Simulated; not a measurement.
# SnTe: single points about a listed cell, part 2 of 2

A set of self-consistent runs on SnTe under moves of single atoms, random distortions, further strains and shifts, distortions that keep the symmetry, to map its energy surface near the listed cell.

DFT PBEsol, scalar-relativistic, plane waves, PAW. Earlier steps stand in the parts before.

### Step 9. A single atom displaced

The change: atom 2 (Te) moved by 0.15 Å.

input.yaml

```yaml
crystal:
  lattice:
    - [0.0, 3.611146, 3.611146]
    - [3.611146, 0.0, 3.611146]
    - [3.611146, 3.611146, 0.0]
  atoms:
    - { symbol: Sn, position: [0.0, 0.0, 0.0] }
    - { symbol: Te, position: [0.7842965917, 0.7355696779, 0.7315958701] }
basis:
  ecutwfc: 420
kpoints:
  mp_grid: { grid: [8, 8, 8] }
hamiltonian:
  xc: pbesol
scf:
  occupations: { method: gaussian, width: 0.05 }
output:
  forces: true
  stress: true
  eigenvalues: true
```

Command:

```bash
$ dft run input.yaml --threads 1 --pin off --max-ram 1331MiB --backend cpu --events-out ev --progress --plain --runs-dir out
```

Log:

```text
Warning: RAYON_NUM_THREADS=1 ignored (pool sized by the plan → 1); use --threads N
Engine: dft, x86_64-unknown-linux-gnu
Pseudopotentials: kind: paw
Pseudopotential: Sn, paw, valence charge 14, recommended cutoff 420 eV (normal), Sn.paw
Pseudopotential: Te, paw, valence charge 16, recommended cutoff 420 eV (normal), Te.paw
Functional definition: PBEsol
  exchange = pbesol_x
  correlation = pbesol_c
Crystal: 2 atoms, lattice volume = 94.181 Å³
Basis set: ecut = 420 eV, 1837 PW (Γ), exchange–correlation on 72×72×72 points (8 copies of the dense FFT grid, shifted against one another)
Bands: 19, of which v1, the nominal top of the filled ones, is band 15 counted from 1 (14 counted from 0)
Symmetry: 1 space group operations
Space group: P1 (ITA 1), of the structure as read, at distance tolerance 4.5e-5 Å
k-points: 260 of 512 (time reversal used)
Non-local potential: Sn, projectors of the file, l = 0: 2, l = 1: 2, l = 2: 2, l = 3: 2
Non-local potential: Te, projectors of the file, l = 0: 2, l = 1: 2, l = 2: 2, l = 3: 2
PAW form: soft (Blöchl's): semilocal exchange-correlation on the pseudo side does not see the compensation charge
PAW frozen core: Sn, regenerated for the run's functional, and the local potential with it (the file was generated under x = pbe(κ = 0.804, μ = 0.2195149727645171), c = pbe(β = 0.06672455060314922))
PAW frozen core: Te, regenerated for the run's functional, and the local potential with it (the file was generated under x = pbe(κ = 0.804, μ = 0.2195149727645171), c = pbe(β = 0.06672455060314922))
PAW one-centre angular grid: Sn, 590 points (default); XC on 64 Gauss nodes
PAW one-centre angular grid: Te, 590 points (default); XC on 64 Gauss nodes
Initial density: superposition of atomic densities (neutral atoms: chi_scale 0, normalization atom), corrected by the library's trained network
Initial wavefunctions: pseudopotential atomic-orbital guess
Functional: x = pbesol(κ = 0.804, μ = 0.12345679012345678), c = pbesol(β = 0.046)
SCF iter   1: F=—  HF=-12851.092493 eV  |F-HF|=—  |Δ(HF+E_count)|=         —  Δρ=2.45e-3  dr2=9.19e-3  ethr=1.77e-3  ⟨swp⟩=6.5  Hψ=26054  notcnv=0
preconditioner: auto → none  [insulator: Δε(μ)=0.081 eV  Ē_g=7.781 eV  σ=0.050 eV  W_gap=0.72  n_scr=14 (ndim 8)  ℏωp=12.1 eV  f_vac=0.195  D(μ)=0.14/eV (n_scr^D=0)  ε∞_Penn≈3.4]
SCF iter   2: F=—  HF=-12851.089322 eV  |F-HF|=—  |Δ(HF+E_count)|=   3.17e-3  Δρ=1.11e-3  dr2=1.83e-3  ethr=3.06e-5  ⟨swp⟩=2.0  Hψ=9386  notcnv=0
SCF iter   3: F=—  HF=-12851.088870 eV  |F-HF|=—  |Δ(HF+E_count)|=   4.52e-4  Δρ=5.58e-4  dr2=2.21e-4  ethr=6.09e-6  ⟨swp⟩=3.0  Hψ=8390  notcnv=0
SCF iter   4: F=—  HF=-12851.088955 eV  |F-HF|=—  |Δ(HF+E_count)|=   8.48e-5  Δρ=9.57e-5  dr2=8.40e-6  ethr=7.37e-7  ⟨swp⟩=2.9  Hψ=8704  notcnv=0
SCF iter   5: F=—  HF=-12851.088968 eV  |F-HF|=—  |Δ(HF+E_count)|=   1.28e-5  Δρ=4.04e-5  dr2=1.25e-6  ethr=2.80e-8  ⟨swp⟩=2.0  Hψ=8099  notcnv=0
SCF iter   6: F=—  HF=-12851.088970 eV  |F-HF|=—  |Δ(HF+E_count)|=   2.00e-6  Δρ=1.27e-5  dr2=1.00e-7  ethr=3.33e-10  ⟨swp⟩=5.5  Hψ=26148  notcnv=0
SCF iter   7: F=-12851.088970 eV  HF=-12851.088970 eV  |F-HF|=1.39e-8  |Δ(HF+E_count)|=   1.58e-7  Δρ=4.40e-6  dr2=1.70e-8  ethr=3.33e-10  ⟨swp⟩=6.0  Hψ=21921  notcnv=0
SCF 1 converged in 7 iterations: F = -12851.088970 eV  dr2 = 1.70e-8
SCF converged after 7 iterations
Free energy (F): -12851.088970 eV
Harris-Foulkes:  -12851.088970 eV  (|F-HF|=1.39e-8)
Internal energy: -12851.088667 eV  (E = F + TS)
E sigma→0 (E₀):  -12851.088818 eV
Entropy (-TS):   -0.000303 eV (-0.152 meV/atom)
Fermi energy:    4.908568 eV
--- Per-component energies (eV) ---
  E_band       = -486.904104
  E_kinetic    = 364.700890
  E_local      = -3029.688185  (includes V_loc(G=0)·N_el)
  E_nonlocal   = -339.113414
  E_hartree    = 1722.600188
  E_xc         = -501.989380
  E_vxc        = -199.707504  (∫ρ·V_xc dr)
  E_paw        = -8645.637099  (= ΣΔE_a)
  E_vpaw       = -728.290465  (= ΣTr[D̂ρ^β])
  E_aug_tail   = -0.000206  (compensation charges beyond the density's cutoff)
  E_ewald      = -2422.621116
  E_core_change = 0.659655  (= ΣΔE_core)
  E_smearing   = -0.000303  (= −TS)
  E_closure    = 0.000000  (closes the sum)
  Σ components = -12851.088970   (vs F -12851.088970, Δ=0.00e0)
--- Forces (eV/Å), atoms counted from 1 ---
  atom   1  Sn    -0.24876377     0.09492137     0.13320280
  atom   2  Te     0.24875546    -0.09491421    -0.13319542
  max |Σ_I F_I| component: 8.31e-6 eV/Å
--- Stress (GPa, compression-positive) ---
       -1.313978       0.357343       0.279104
        0.357343      -1.283904      -0.605508
        0.279104      -0.605508      -1.288092
  P = ⅓ Tr σ = -1.2953 GPa (-12.953 kbar)
--- Band table (eV; the first three rows and the last of 260) ---
  k-point 0: bands = ["-31.7478", "-31.7469", "-31.7315", "-31.7271", "-31.7241", "-16.8918", "-16.8876", "-16.8838", "-16.8733", "-16.8713", "-6.7163", "-0.3674", "2.6743", "2.8373", "3.2343", "5.6144", "5.9036", "6.0539", "8.8183"]
  k-point 1: bands = ["-31.7478", "-31.7469", "-31.7315", "-31.7271", "-31.7241", "-16.8916", "-16.8875", "-16.8838", "-16.8734", "-16.8711", "-6.6469", "-0.7264", "2.6845", "2.8659", "3.1463", "5.7525", "6.0595", "6.1808", "9.3100"]
  k-point 2: bands = ["-31.7478", "-31.7469", "-31.7315", "-31.7271", "-31.7241", "-16.8912", "-16.8874", "-16.8840", "-16.8735", "-16.8706", "-6.4620", "-1.4493", "2.4762", "2.8392", "3.0666", "6.0739", "6.5337", "6.6591", "10.0843"]
  k-point 259: bands = ["-31.7477", "-31.7469", "-31.7315", "-31.7270", "-31.7240", "-16.8901", "-16.8883", "-16.8836", "-16.8722", "-16.8716", "-6.1781", "-2.1848", "2.1481", "2.6279", "2.8138", "6.2666", "7.0466", "8.2107", "10.3804"]
```

Run time: 90 s. Hardware: 1 thread of an x86-64 CPU, shared host.

The SCF converged, but the job hit its time limit in the analysis after it, so its record is incomplete and it isn't used below.

### Step 10. Summary of results

This closing draws on all 2 parts.

| step | case | energy (meV/atom) | pressure (GPa) | largest force (eV/Å) | gap on the mesh (eV) |
| --- | --- | --- | --- | --- | --- |
| 2 | a change within the space group | +0.0 | -1.3 | 0.00 | 0.03 |
| 3 | a distortion that keeps the symmetry | +12.5 | -1.9 | 0.00 | 0.11 |
| 4 | random moves and strain, cell strained | +175.0 | 0.1 | 1.55 | 0.30 |
| 5 | a change within a subgroup | +130.4 | -0.3 | 0.54 | 0.18 |
| 6 | a change within a subgroup | +183.4 | 0.2 | 0.56 | 0.24 |
| 7 | a change within the space group | -1.6 | 1.5 | 0.00 | 0.00 |
| 8 | a change within a subgroup | -9.4 | -0.6 | 0.10 | 0.00 |
| 9 | a single atom displaced | timeout |  |  |  |

Energies are counted from step 2, with the smearing taken to zero. A gap of 0.00 means none on the mesh at this level.

In words: Among the distorted cells of the listed formula and level the largest force, 1.55 eV/Å, comes in step 4, shared by 2 atoms. Among the distorted cells of the listed formula and level the gap runs from none (metal) to 0.30 eV. These runs have no spin-orbit coupling; with Te it would split and shift bands.
